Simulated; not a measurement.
# Hg2H2Pd: a trial structure relaxed, part 3 of 4

Aim: relax a trial structure of Hg2H2Pd and see where it ends.

DFT PBE, scalar-relativistic, plane waves, PAW. Earlier steps stand in the parts before.

### 5 Final relaxation

The end of the coarse run is made exact in the group found at a tolerance of 0.06 Å and reduced to its primitive cell.

Contents of input.yaml:

```yaml
crystal:
  lattice:
    - [3.430763678, 0.0, 0.0]
    - [-1.715381839, 2.9711284996, 0.0]
    - [0.0, 0.0, 7.1015826589]
  atoms:
    - { symbol: Hg, position: [0.6666666667, 0.3333333333, 0.7198170838] }
    - { symbol: Hg, position: [0.3333333333, 0.6666666667, 0.2801829162] }
    - { symbol: H, position: [0.6666666667, 0.3333333333, 0.4210692981] }
    - { symbol: H, position: [0.3333333333, 0.6666666667, 0.5789307019] }
    - { symbol: Pd, position: [0.0, 0.0, 0.0] }
basis:
  ecutwfc: 420
kpoints:
  mp_grid: { grid: [12, 12, 6] }
hamiltonian:
  xc: pbe
scf:
  occupations: { method: gaussian, width: 0.1 }
output:
  forces: true
  stress: true
  eigenvalues: true
  write_density: true
  write_potential: true
  elf: true
  volumetric_format: npy
relax:
  adjacent_minimum: "off"
  f_tol: 0.01
  max_steps: 80
  cell: { stress_tol: 0.05 }
```

The run is started by

```console
dft run input.yaml --threads 1 --pin off --max-ram 2560MiB --backend cpu --events-out ev --progress --plain --runs-dir out
```

Log:

```text
Warning: RAYON_NUM_THREADS=1 ignored (pool sized by the plan → 1); use --threads N
Engine: dft, x86_64-unknown-linux-gnu
Pseudopotentials: kind: paw
Pseudopotential: Hg, paw, valence charge 20, recommended cutoff 420 eV (normal), Hg.paw
Pseudopotential: H, paw, valence charge 1, recommended cutoff 420 eV (normal), H.paw
Pseudopotential: Pd, paw, valence charge 18, recommended cutoff 420 eV (normal), Pd.paw
Functional definition: PBE
  parameter kappa = 0.804
  parameter beta = 0.06672455060314922
  exchange = pbe_x(kappa = kappa, mu = beta*pi^2/3)
  correlation = pbe_c(beta = beta)
Crystal: 5 atoms, lattice volume = 72.388 Å³
Basis set: ecut = 420 eV, 1427 PW (Γ), exchange–correlation on 48×48×96 points (8 copies of the dense FFT grid, shifted against one another)
Bands: 36, of which v1, the nominal top of the filled ones, is band 30 counted from 1 (29 counted from 0)
Symmetry: 12 space group operations
Space group: P-3m1 (ITA 164), of the structure as read, at distance tolerance 4.2e-5 Å
k-points: 100 of 864
Non-local potential: Hg, projectors of the file, l = 0: 3, l = 1: 2, l = 2: 2, l = 3: 1
Non-local potential: H, projectors of the file, l = 0: 2, l = 1: 1
Non-local potential: Pd, projectors of the file, l = 0: 2, l = 1: 2, l = 2: 2, l = 3: 1
PAW form: soft (Blöchl's): semilocal exchange-correlation on the pseudo side does not see the compensation charge
PAW one-centre angular grid: Hg, 590 points (default); XC on 64 Gauss nodes
PAW one-centre angular grid: H, 110 points (default); XC on 64 Gauss nodes
PAW one-centre angular grid: Pd, 590 points (default); XC on 64 Gauss nodes
Initial density: superposition of atomic densities (neutral atoms: chi_scale 0, normalization atom), corrected by the library's trained network
Initial wavefunctions: pseudopotential atomic-orbital guess
Functional: x = pbe(κ = 0.804, μ = 0.2195149727645171), c = pbe(β = 0.06672455060314922)
SCF iter   1: F=—  HF=-34629.274036 eV  |F-HF|=—  |Δ(HF+E_count)|=         —  Δρ=5.83e-3  dr2=6.88e-2  ethr=1.77e-3  ⟨swp⟩=5.7  Hψ=13262  notcnv=0  defer=22
preconditioner: auto → LDOS  [metal: Δε(μ)=0.000 eV  Ē_g=9.856 eV  σ=0.100 eV  W_gap=0.00  n_scr=22 (ndim 8)  ℏωp=26.2 eV  f_vac=0.018  D(μ)=1.41/eV (n_scr^D=4)  β→1.0]
SCF iter   2: F=—  HF=-34629.266972 eV  |F-HF|=—  |Δ(HF+E_count)|=   7.06e-3  Δρ=2.14e-3  dr2=4.19e-3  ethr=1.15e-4  ⟨swp⟩=1.0  Hψ=4420  notcnv=0  defer=29
SCF iter   3: F=—  HF=-34629.266807 eV  |F-HF|=—  |Δ(HF+E_count)|=   1.65e-4  Δρ=1.38e-3  dr2=3.10e-3  ethr=6.98e-6  ⟨swp⟩=2.1  Hψ=5834  notcnv=0  defer=29
SCF iter   4: F=—  HF=-34629.266144 eV  |F-HF|=—  |Δ(HF+E_count)|=   6.63e-4  Δρ=5.05e-4  dr2=1.85e-4  ethr=5.16e-6  ⟨swp⟩=2.0  Hψ=5241  notcnv=0  defer=29
SCF iter   5: F=—  HF=-34629.266111 eV  |F-HF|=—  |Δ(HF+E_count)|=   3.24e-5  Δρ=1.01e-4  dr2=5.07e-6  ethr=3.08e-7  ⟨swp⟩=2.0  Hψ=5572  notcnv=0  defer=29
SCF iter   6: F=—  HF=-34629.266113 eV  |F-HF|=—  |Δ(HF+E_count)|=   1.40e-6  Δρ=2.85e-5  dr2=4.17e-7  ethr=8.45e-9  ⟨swp⟩=2.0  Hψ=5808  notcnv=0  defer=29
SCF iter   7: F=-34629.266113 eV  HF=-34629.266113 eV  |F-HF|=5.09e-9  |Δ(HF+E_count)|=   1.20e-7  Δρ=6.38e-6  dr2=2.00e-8  ethr=1.67e-10  ⟨swp⟩=11.9  Hψ=22513  notcnv=0
SCF 1 converged in 7 iterations: F = -34629.266113 eV  dr2 = 2.00e-8
relax step   1: F+E_penalty+E_count = -34629.26611282 eV  Δ(F+E_penalty+E_count) = +0.000e0 eV  max|allowed force component| = 1.004e-1 eV/Å  Δτ_max = 0.0000 Å  P = +0.164 GPa  Ω = 72.388 Å³  (7 SCF iters, dr2 threshold 1.00e-7 eV, accepted)
Crystal: 5 atoms, lattice volume = 72.995 Å³
Initial density: handed on by an earlier stage of this run
Initial wavefunctions: those handed on with the density
iter 1 solved again at ethr=1.15e-5 eV; its pass at ethr=3.10e-3 eV (dr2=6.91e-3 eV) is discarded
SCF iter   1: F=—  HF=-34629.286208 eV  |F-HF|=—  |Δ(HF+E_count)|=         —  Δρ=3.29e-3  dr2=7.18e-3  ethr=1.15e-5  ⟨swp⟩=2.2  Hψ=14766  notcnv=0
preconditioner: auto → LDOS  [metal: Δε(μ)=0.007 eV  Ē_g=9.780 eV  σ=0.100 eV  W_gap=0.04  n_scr=22 (ndim 8)  ℏωp=26.1 eV  f_vac=0.020  D(μ)=1.10/eV (n_scr^D=2)  β→1.0]
SCF iter   2: F=—  HF=-34629.284779 eV  |F-HF|=—  |Δ(HF+E_count)|=   1.43e-3  Δρ=1.23e-3  dr2=1.98e-3  ethr=1.15e-5  ⟨swp⟩=2.0  Hψ=5375  notcnv=0
SCF iter   3: F=—  HF=-34629.284720 eV  |F-HF|=—  |Δ(HF+E_count)|=   5.90e-5  Δρ=1.09e-3  dr2=1.23e-3  ethr=3.30e-6  ⟨swp⟩=2.0  Hψ=6211  notcnv=0
SCF iter   4: F=—  HF=-34629.284430 eV  |F-HF|=—  |Δ(HF+E_count)|=   2.90e-4  Δρ=3.51e-4  dr2=1.68e-4  ethr=2.06e-6  ⟨swp⟩=2.9  Hψ=5776  notcnv=0
SCF iter   5: F=—  HF=-34629.284384 eV  |F-HF|=—  |Δ(HF+E_count)|=   4.54e-5  Δρ=1.13e-4  dr2=1.04e-5  ethr=2.81e-7  ⟨swp⟩=2.0  Hψ=4973  notcnv=0
SCF iter   6: F=-34629.284381 eV  HF=-34629.284382 eV  |F-HF|=2.05e-7  |Δ(HF+E_count)|=   2.66e-6  Δρ=1.95e-5  dr2=2.57e-7  ethr=8.33e-10  ⟨swp⟩=7.2  Hψ=24191  notcnv=0
SCF 2 converged in 6 iterations: F = -34629.284381 eV  dr2 = 2.57e-7
relax step   2: F+E_penalty+E_count = -34629.28438137 eV  Δ(F+E_penalty+E_count) = -1.827e-2 eV  max|allowed force component| = 1.804e-1 eV/Å  Δτ_max = 0.0689 Å  P = -0.373 GPa  Ω = 72.995 Å³  energy of the carried Pulay correction = -3.741e-4 eV  (6 SCF iters, dr2 threshold 5.00e-7 eV, accepted)
Crystal: 5 atoms, lattice volume = 72.773 Å³
iter 1 solved again at ethr=2.29e-5 eV; its pass at ethr=3.10e-3 eV (dr2=1.37e-2 eV) is discarded
SCF iter   1: F=—  HF=-34629.331715 eV  |F-HF|=—  |Δ(HF+E_count)|=         —  Δρ=4.67e-3  dr2=1.44e-2  ethr=2.29e-5  ⟨swp⟩=1.8  Hψ=14446  notcnv=0
preconditioner: auto → LDOS  [metal: Δε(μ)=0.109 eV  Ē_g=9.826 eV  σ=0.100 eV  W_gap=0.44  n_scr=22 (ndim 8)  ℏωp=26.1 eV  f_vac=0.020  D(μ)=0.81/eV (n_scr^D=2)  β→1.0]
SCF iter   2: F=—  HF=-34629.329371 eV  |F-HF|=—  |Δ(HF+E_count)|=   2.34e-3  Δρ=1.63e-3  dr2=5.08e-3  ethr=2.29e-5  ⟨swp⟩=2.0  Hψ=5322  notcnv=0
SCF iter   3: F=—  HF=-34629.328728 eV  |F-HF|=—  |Δ(HF+E_count)|=   6.42e-4  Δρ=9.19e-4  dr2=1.69e-3  ethr=8.47e-6  ⟨swp⟩=2.0  Hψ=6144  notcnv=0
SCF iter   4: F=—  HF=-34629.328384 eV  |F-HF|=—  |Δ(HF+E_count)|=   3.45e-4  Δρ=3.43e-4  dr2=1.79e-4  ethr=2.82e-6  ⟨swp⟩=2.2  Hψ=5126  notcnv=0
SCF iter   5: F=—  HF=-34629.328329 eV  |F-HF|=—  |Δ(HF+E_count)|=   5.43e-5  Δρ=7.55e-5  dr2=5.99e-6  ethr=2.99e-7  ⟨swp⟩=2.3  Hψ=5315  notcnv=0
SCF iter   6: F=-34629.328329 eV  HF=-34629.328328 eV  |F-HF|=2.96e-8  |Δ(HF+E_count)|=   7.99e-7  Δρ=1.54e-5  dr2=1.45e-7  ethr=8.33e-10  ⟨swp⟩=7.3  Hψ=24956  notcnv=0
SCF 3 converged in 6 iterations: F = -34629.328329 eV  dr2 = 1.45e-7
relax step   3: F+E_penalty+E_count = -34629.32832850 eV  Δ(F+E_penalty+E_count) = -4.395e-2 eV  max|allowed force component| = 2.486e-1 eV/Å  Δτ_max = 0.0993 Å  P = +0.212 GPa  Ω = 72.773 Å³  energy of the carried Pulay correction = -2.375e-4 eV  (6 SCF iters, dr2 threshold 5.00e-7 eV, accepted)
[... from here on, the SCF cycles and remarks between the steps are left out ...]
relax step   4: F+E_penalty+E_count = -34629.40125437 eV  Δ(F+E_penalty+E_count) = -7.293e-2 eV  max|allowed force component| = 5.850e-1 eV/Å  Δτ_max = 0.1950 Å  P = +2.503 GPa  Ω = 72.930 Å³  energy of the carried Pulay correction = -3.342e-4 eV  (7 SCF iters, dr2 threshold 5.00e-7 eV, accepted)
relax step   5: F+E_penalty+E_count = -34629.51706520 eV  Δ(F+E_penalty+E_count) = -1.158e-1 eV  max|allowed force component| = 6.890e-1 eV/Å  Δτ_max = 0.1953 Å  P = +2.525 GPa  Ω = 75.901 Å³  energy of the carried Pulay correction = -2.123e-3 eV  (7 SCF iters, dr2 threshold 5.00e-7 eV, accepted)
relax step   6: F+E_penalty+E_count = -34629.61688501 eV  Δ(F+E_penalty+E_count) = -9.982e-2 eV  max|allowed force component| = 6.755e-1 eV/Å  Δτ_max = 0.1262 Å  P = -0.369 GPa  Ω = 79.868 Å³  energy of the carried Pulay correction = -4.403e-3 eV  (7 SCF iters, dr2 threshold 5.00e-7 eV, accepted)
relax step   7: F+E_penalty+E_count = -34629.75830972 eV  Δ(F+E_penalty+E_count) = -1.414e-1 eV  max|allowed force component| = 1.800e-1 eV/Å  Δτ_max = 0.1949 Å  P = +1.357 GPa  Ω = 81.092 Å³  energy of the carried Pulay correction = -5.083e-3 eV  (7 SCF iters, dr2 threshold 5.00e-7 eV, accepted)
relax step   8: F+E_penalty+E_count = -34629.83573680 eV  Δ(F+E_penalty+E_count) = -7.743e-2 eV  max|allowed force component| = 1.773e-1 eV/Å  Δτ_max = 0.0456 Å  P = -1.503 GPa  Ω = 82.668 Å³  energy of the carried Pulay correction = -5.942e-3 eV  (6 SCF iters, dr2 threshold 5.00e-7 eV, accepted)
relax step   9: F+E_penalty+E_count = -34629.89765183 eV  Δ(F+E_penalty+E_count) = -6.192e-2 eV  max|allowed force component| = 1.656e-1 eV/Å  Δτ_max = 0.0954 Å  P = -1.178 GPa  Ω = 80.937 Å³  energy of the carried Pulay correction = -4.997e-3 eV  (7 SCF iters, dr2 threshold 5.00e-7 eV, accepted)
relax step  10: F+E_penalty+E_count = -34629.90974028 eV  Δ(F+E_penalty+E_count) = -1.209e-2 eV  max|allowed force component| = 2.076e-1 eV/Å  Δτ_max = 0.0657 Å  P = -0.399 GPa  Ω = 76.601 Å³  energy of the carried Pulay correction = -2.534e-3 eV  (6 SCF iters, dr2 threshold 5.00e-7 eV, accepted)
relax step  11: F+E_penalty+E_count = -34629.91780632 eV  Δ(F+E_penalty+E_count) = -8.066e-3 eV  max|allowed force component| = 1.439e-2 eV/Å  Δτ_max = 0.0120 Å  P = +0.102 GPa  Ω = 77.511 Å³  energy of the carried Pulay correction = -3.062e-3 eV  (6 SCF iters, dr2 threshold 5.00e-7 eV, accepted)
relax step  12: F+E_penalty+E_count = -34629.91788365 eV  Δ(F+E_penalty+E_count) = -7.732e-5 eV  max|allowed force component| = 2.112e-2 eV/Å  Δτ_max = 0.0037 Å  P = -0.003 GPa  Ω = 77.518 Å³  energy of the carried Pulay correction = -3.066e-3 eV  (4 SCF iters, dr2 threshold 1.61e-7 eV, accepted)
relax step  13: F+E_penalty+E_count = -34629.91789943 eV  Δ(F+E_penalty+E_count) = -1.579e-5 eV  max|allowed force component| = 6.745e-4 eV/Å  Δτ_max = 0.0011 Å  P = -0.004 GPa  Ω = 77.555 Å³  energy of the carried Pulay correction = -3.088e-3 eV  (5 SCF iters, dr2 threshold 2.79e-8 eV, accepted)
relax step  14: F+E_penalty+E_count = -34629.95502927 eV  Δ(F+E_penalty+E_count) = -3.713e-2 eV  max|allowed force component| = 1.585e-2 eV/Å  Δτ_max = 0.0000 Å  P = +0.863 GPa  Ω = 77.555 Å³  stress off target by 2.35e0 GPa  SCF on the basis re-selected at this cell (its energy is not comparable with the rows above)  (8 SCF iters)
relax step  15: F+E_penalty+E_count = -34629.97296777 eV  Δ(F+E_penalty+E_count) = -1.794e-2 eV  max|allowed force component| = 4.126e-2 eV/Å  Δτ_max = 0.0554 Å  P = +0.317 GPa  Ω = 78.835 Å³  energy of the carried Pulay correction = -7.412e-4 eV  (6 SCF iters, dr2 threshold 5.00e-7 eV, accepted)
relax step  16: F+E_penalty+E_count = -34629.98463983 eV  Δ(F+E_penalty+E_count) = -1.167e-2 eV  max|allowed force component| = 3.134e-2 eV/Å  Δτ_max = 0.0761 Å  P = +0.301 GPa  Ω = 79.673 Å³  energy of the carried Pulay correction = -1.247e-3 eV  (7 SCF iters, dr2 threshold 5.00e-7 eV, accepted)
relax step  17: F+E_penalty+E_count = -34629.98500092 eV  Δ(F+E_penalty+E_count) = -3.611e-4 eV  max|allowed force component| = 4.228e-2 eV/Å  Δτ_max = 0.0135 Å  P = -0.186 GPa  Ω = 80.428 Å³  energy of the carried Pulay correction = -1.667e-3 eV  (5 SCF iters, dr2 threshold 5.00e-7 eV, accepted)
relax step  18: F+E_penalty+E_count = -34629.98541657 eV  Δ(F+E_penalty+E_count) = -4.157e-4 eV  max|allowed force component| = 1.270e-2 eV/Å  Δτ_max = 0.0181 Å  P = -0.049 GPa  Ω = 80.654 Å³  energy of the carried Pulay correction = -1.797e-3 eV  (6 SCF iters, dr2 threshold 2.54e-7 eV, accepted)
relax step  19: F+E_penalty+E_count = -34629.98540742 eV  Δ(F+E_penalty+E_count) = +9.152e-6 eV  max|allowed force component| = 1.443e-3 eV/Å  Δτ_max = 0.0064 Å  P = +0.001 GPa  Ω = 80.745 Å³  energy of the carried Pulay correction = -1.848e-3 eV  (6 SCF iters, dr2 threshold 1.92e-8 eV, accepted)
relax step  20: F+E_penalty+E_count = -34629.98776363 eV  Δ(F+E_penalty+E_count) = -2.356e-3 eV  max|allowed force component| = 2.667e-3 eV/Å  Δτ_max = 0.0000 Å  P = +0.019 GPa  Ω = 80.745 Å³  stress off target by 6.74e-2 GPa  SCF on the basis re-selected at this cell (its energy is not comparable with the rows above)  (7 SCF iters)
relax step  21: F+E_penalty+E_count = -34629.98773695 eV  Δ(F+E_penalty+E_count) = +2.668e-5 eV  max|allowed force component| = 2.889e-3 eV/Å  Δτ_max = 0.0061 Å  P = +0.007 GPa  Ω = 80.856 Å³  energy of the carried Pulay correction = -6.181e-5 eV  (6 SCF iters, dr2 threshold 1.14e-8 eV, accepted)
iter 1 solved again at ethr=7.97e-8 eV; its pass at ethr=3.10e-3 eV (dr2=4.78e-5 eV) is discarded
SCF iter   1: F=—  HF=-34629.987601 eV  |F-HF|=—  |Δ(HF+E_count)|=         —  Δρ=1.19e-4  dr2=2.57e-7  ethr=7.97e-8  ⟨swp⟩=3.1  Hψ=22545  notcnv=0
preconditioner: auto → LDOS  [metal: Δε(μ)=0.067 eV  Ē_g=10.272 eV  σ=0.100 eV  W_gap=0.36  n_scr=24 (ndim 8)  ℏωp=24.8 eV  f_vac=0.093  D(μ)=1.60/eV (n_scr^D=4)  β→1.0]
SCF iter   2: F=—  HF=-34629.987794 eV  |F-HF|=—  |Δ(HF+E_count)|=   1.94e-4  Δρ=2.21e-6  dr2=5.95e-9  ethr=4.28e-10  ⟨swp⟩=2.0  Hψ=5370  notcnv=0
SCF iter   3: F=—  HF=-34629.987794 eV  |F-HF|=—  |Δ(HF+E_count)|=   1.60e-9  Δρ=1.38e-6  dr2=1.31e-9  ethr=9.91e-12  ⟨swp⟩=2.0  Hψ=5711  notcnv=0
SCF iter   4: F=-34629.987794 eV  HF=-34629.987794 eV  |F-HF|=0.00e0  |Δ(HF+E_count)|=  2.26e-10  Δρ=2.64e-7  dr2=4.87e-11  ethr=1.00e-12  ⟨swp⟩=5.2  Hψ=19317  notcnv=0
SCF 22 converged in 4 iterations: F = -34629.987794 eV  dr2 = 4.87e-11
relax step  22: F+E_penalty+E_count = -34629.98779447 eV  Δ(F+E_penalty+E_count) = -5.753e-5 eV  max|allowed force component| = 2.896e-3 eV/Å  Δτ_max = 0.0000 Å  P = +0.006 GPa  Ω = 80.856 Å³  stress off target by 1.45e-2 GPa  SCF on the basis re-selected at this cell (its energy is not comparable with the rows above)  (4 SCF iters)
basis re-selected at this cell: Δ(F+E_penalty+E_count) = -5.753e-5 eV, ΔP = -0.000 GPa vs the last step (what re-selecting the basis moved, of the pressure what is left beyond the Pulay correction that the steps carried, after the strain that the cell walked since its last selection, with what the two solves' SCF thresholds leave and, on support functions, any second-order correction that the steps lacked; it is no measure of the basis error at this ecutwfc). This SCF's stress stands 1.45e-2 GPa from its target on what of the cell is left free (relax.cell.stress_tol is 5.00e-2 GPa) and its largest allowed force component is 2.90e-3 eV/Å (relax.f_tol is 1.00e-2 eV/Å): within both
SCF converged after 4 iterations
Free energy (F): -34629.987794 eV
Harris-Foulkes:  -34629.987794 eV  (|F-HF|=0.00e0)
Internal energy: -34629.979804 eV  (E = F + TS)
E sigma→0 (E₀):  -34629.983799 eV
Entropy (-TS):   -0.007990 eV (-1.598 meV/atom)
Fermi energy:    11.581218 eV
--- Per-component energies (eV) ---
  E_band       = -1182.319396
  E_kinetic    = 1745.916085
  E_local      = -10833.458767  (includes V_loc(G=0)·N_el)
  E_nonlocal   = 362.981866
  E_hartree    = 4756.383881
  E_xc         = -626.705519
  E_vxc        = -758.411995  (∫ρ·V_xc dr)
  E_paw        = -23639.098257  (= ΣΔE_a)
  E_vpaw       = -1212.114859  (= ΣTr[D̂ρ^β])
  E_aug_tail   = 0.000069  (compensation charges beyond the density's cutoff)
  E_ewald      = -6395.999162
  E_smearing   = -0.007990  (= −TS)
  E_closure    = 0.000000  (closes the sum)
  Σ components = -34629.987794   (vs F -34629.987794, Δ=0.00e0)
--- Forces (eV/Å), atoms counted from 1 ---
  atom   1  Hg    -0.00000000     0.00000000    -0.00289608
  atom   2  Hg    -0.00000000    -0.00000000     0.00289608
  atom   3  H      0.00000000    -0.00000000     0.00229569
  atom   4  H     -0.00000000     0.00000000    -0.00229569
  atom   5  Pd     0.00000000     0.00000000     0.00000000
  max |Σ_I F_I| component: 6.72e-18 eV/Å
--- Stress (GPa, compression-positive) ---
        0.014465       0.000000       0.000000
       -0.000000       0.014465      -0.000000
        0.000000      -0.000000      -0.010584
  P = ⅓ Tr σ = 0.0061 GPa (0.061 kbar)
--- Band table (eV; the first three rows and the last of 100) ---
  k-point 0: bands = ["-103.5066", "-103.5066", "-72.3140", "-51.9840", "-51.9838", "-51.9077", "-51.9077", "-51.9077", "-51.9077", "-38.1841", "-37.9692", "-37.9692", "2.9457", "3.2745", "3.3877", "4.2602", "4.3874", "4.3874", "4.4463", "4.4463", "4.8962", "4.8962", "5.0235", "5.0235", "6.6610", "8.9398", "9.5208", "9.5208", "10.0416", "10.0416", "11.0187", "14.5961", "19.2741", "23.0436", "24.4583", "24.8954"]
  k-point 1: bands = ["-103.5066", "-103.5066", "-72.3140", "-51.9840", "-51.9838", "-51.9077", "-51.9077", "-51.9077", "-51.9077", "-38.1841", "-37.9692", "-37.9692", "2.9949", "3.2742", "3.3913", "4.1160", "4.3874", "4.3874", "4.4463", "4.4463", "4.8966", "4.8966", "5.0230", "5.0230", "6.8876", "8.9415", "9.5208", "9.5208", "10.0417", "10.0417", "10.6385", "15.0756", "19.0629", "22.7795", "24.4360", "24.5203"]
  k-point 2: bands = ["-103.5066", "-103.5066", "-72.3140", "-51.9840", "-51.9838", "-51.9077", "-51.9077", "-51.9077", "-51.9077", "-38.1841", "-37.9692", "-37.9692", "3.1248", "3.2749", "3.4111", "3.8125", "4.3874", "4.3874", "4.4464", "4.4464", "4.8975", "4.8975", "5.0219", "5.0219", "7.3916", "8.9509", "9.5209", "9.5209", "9.9048", "10.0419", "10.0419", "16.1319", "18.3937", "22.3261", "24.0678", "24.6200"]
  k-point 99: bands = ["-103.5057", "-103.5057", "-72.3096", "-51.9807", "-51.9807", "-51.9280", "-51.9279", "-51.9278", "-51.9278", "-38.1771", "-38.0075", "-38.0075", "3.8004", "3.8004", "4.1598", "4.3049", "4.3049", "4.4286", "4.6310", "4.6442", "4.6540", "4.6540", "8.4141", "8.4141", "9.3264", "9.3264", "9.6245", "9.6245", "9.6813", "13.0867", "13.0867", "13.6746", "13.7579", "15.5741", "15.5741", "18.5161"]
--- Relaxed structure (19 steps of the walk, 19 accepted, 3 SCFs on fresh bases) ---
  F+E_penalty+E_count = -34629.98779447 eV   max|allowed force component| = 2.896e-3 eV/Å   (the final SCF, on the basis selected at the relaxed cell)
  cell:  # Å, volume = 80.8559 Å³
    - [3.2077400177634785, -1.9388268463825713e-33, -2.0187580383458758e-32]
    - [-1.6038700088817393, 2.7779843441191185, 2.3385911012825058e-17]
    - [-2.2600370879771276e-31, 5.589693617613703e-17, 9.073659780539378]
  atoms:
    - { symbol: Hg, position: [0.6666666666666667, 0.33333333333333337, 0.7645076567875155] }
    - { symbol: Hg, position: [0.33333333333333337, 0.6666666666666667, 0.2354923432124843] }
    - { symbol: H, position: [0.6666666666666667, 0.33333333333333337, 0.5781311041591009] }
    - { symbol: H, position: [0.33333333333333337, 0.6666666666666667, 0.42186889584089904] }
    - { symbol: Pd, position: [-3.086591104926801e-33, -5.5491252002687885e-33, 2.8213508326094177e-18] }
```

Wall time 2.9 min (1 thread of Intel Xeon 6975P-C (Granite Rapids), shared host); peak memory 0.58 GiB.

Step by step:

```csv
step,E - E(step 1) (eV/cell),largest force component (eV/Å),pressure (GPa),volume (Å³)
1,0.0000,0.1004,0.16,72.39
2,-0.0183,0.1804,-0.37,73.00
3,-0.0622,0.2486,0.21,72.77
4,-0.1351,0.5850,2.50,72.93
5,-0.2510,0.6890,2.53,75.90
6,-0.3508,0.6755,-0.37,79.87
7,-0.4922,0.1800,1.36,81.09
8,-0.5696,0.1773,-1.50,82.67
9,-0.6315,0.1656,-1.18,80.94
10,-0.6436,0.2076,-0.40,76.60
11,-0.6517,0.0144,0.10,77.51
12,-0.6518,0.0211,0.00,77.52
13,-0.6518,0.0007,0.00,77.56
14,-0.6889,0.0159,0.86,77.56
15,-0.7069,0.0413,0.32,78.84
16,-0.7185,0.0313,0.30,79.67
17,-0.7189,0.0423,-0.19,80.43
18,-0.7193,0.0127,-0.05,80.65
19,-0.7193,0.0014,0.00,80.75
20,-0.7217,0.0027,0.02,80.75
21,-0.7216,0.0029,0.01,80.86
22,-0.7217,0.0029,0.01,80.86
```

Step 1 is the start. Steps 14, 20, 22 each repeat the geometry before them on a plane-wave basis chosen anew, so the energy can jump there without any move.

|  | before | after | change |
| --- | --- | --- | --- |
| a (Å) | 3.431 | 3.208 | -6.5 % |
| b (Å) | 3.431 | 3.208 | -6.5 % |
| c (Å) | 7.102 | 9.074 | +27.8 % |
| volume (Å³/atom) | 14.48 | 16.17 | +11.7 % |
| shortest distance (Å) | 2.122 | 1.691 | -20.3 % |
| space group (0.01 Å) | P-3m1 | P-3m1 | same |

The end holds layers, chains or molecules that no bond joins, and this functional has no dispersion term, so the space between them comes out too large.

Forces and stress were held to the start's 12 operations: a distortion of lower symmetry was not tested.

Density in a lattice plane of the grid's cell (edges 3.21 and 9.07 Å, at 0.333 of the third edge), which holds Hg and H.

Ten even steps from '0' (0.03 e/Å³) to '9' (14.50 e/Å³):
```
00000000
00000000
00000110
00003762
00004982
00001331
00000000
00000000
00000000
00000000
00000000
00000000
00000000
00000000
00000000
00000000
00000000
00000000
00000000
00000000
```
Columns run along the first of these edges and rows up along the second, over one cell in 8 and 20 even steps from the bottom left corner. Atoms in the plane (fractional): Hg at (0.67, 0.76), H at (0.67, 0.58).

ELF in the same plane.

Ten even steps from ' ' (0.02) to '@' (1.00):
```
..::::....::::..
........::::::::
......::------::
::....--==++++==
--....--++****==
::....--======--
::  ..::--------
--    ++%%@@@@%%
..    ==@@@@@@%%
        ==%%##::
..++==..        
--++++::        
::::::::      ..
::----::..    ..
------::..    ::
::----::..    ..
..::::....  ....
................
..::::..........
::----..........
```
Columns run along the first of these edges and rows up along the second, over one cell in 8 and 20 even steps from the bottom left corner. Atoms in the plane (fractional): Hg at (0.67, 0.76), H at (0.67, 0.58).

Both are smooth fields of the valence electrons: close to the nuclei they are not physical.

Maxima of ELF outside the ion cores: 1.00 at H.

[end of part 3 of 4]
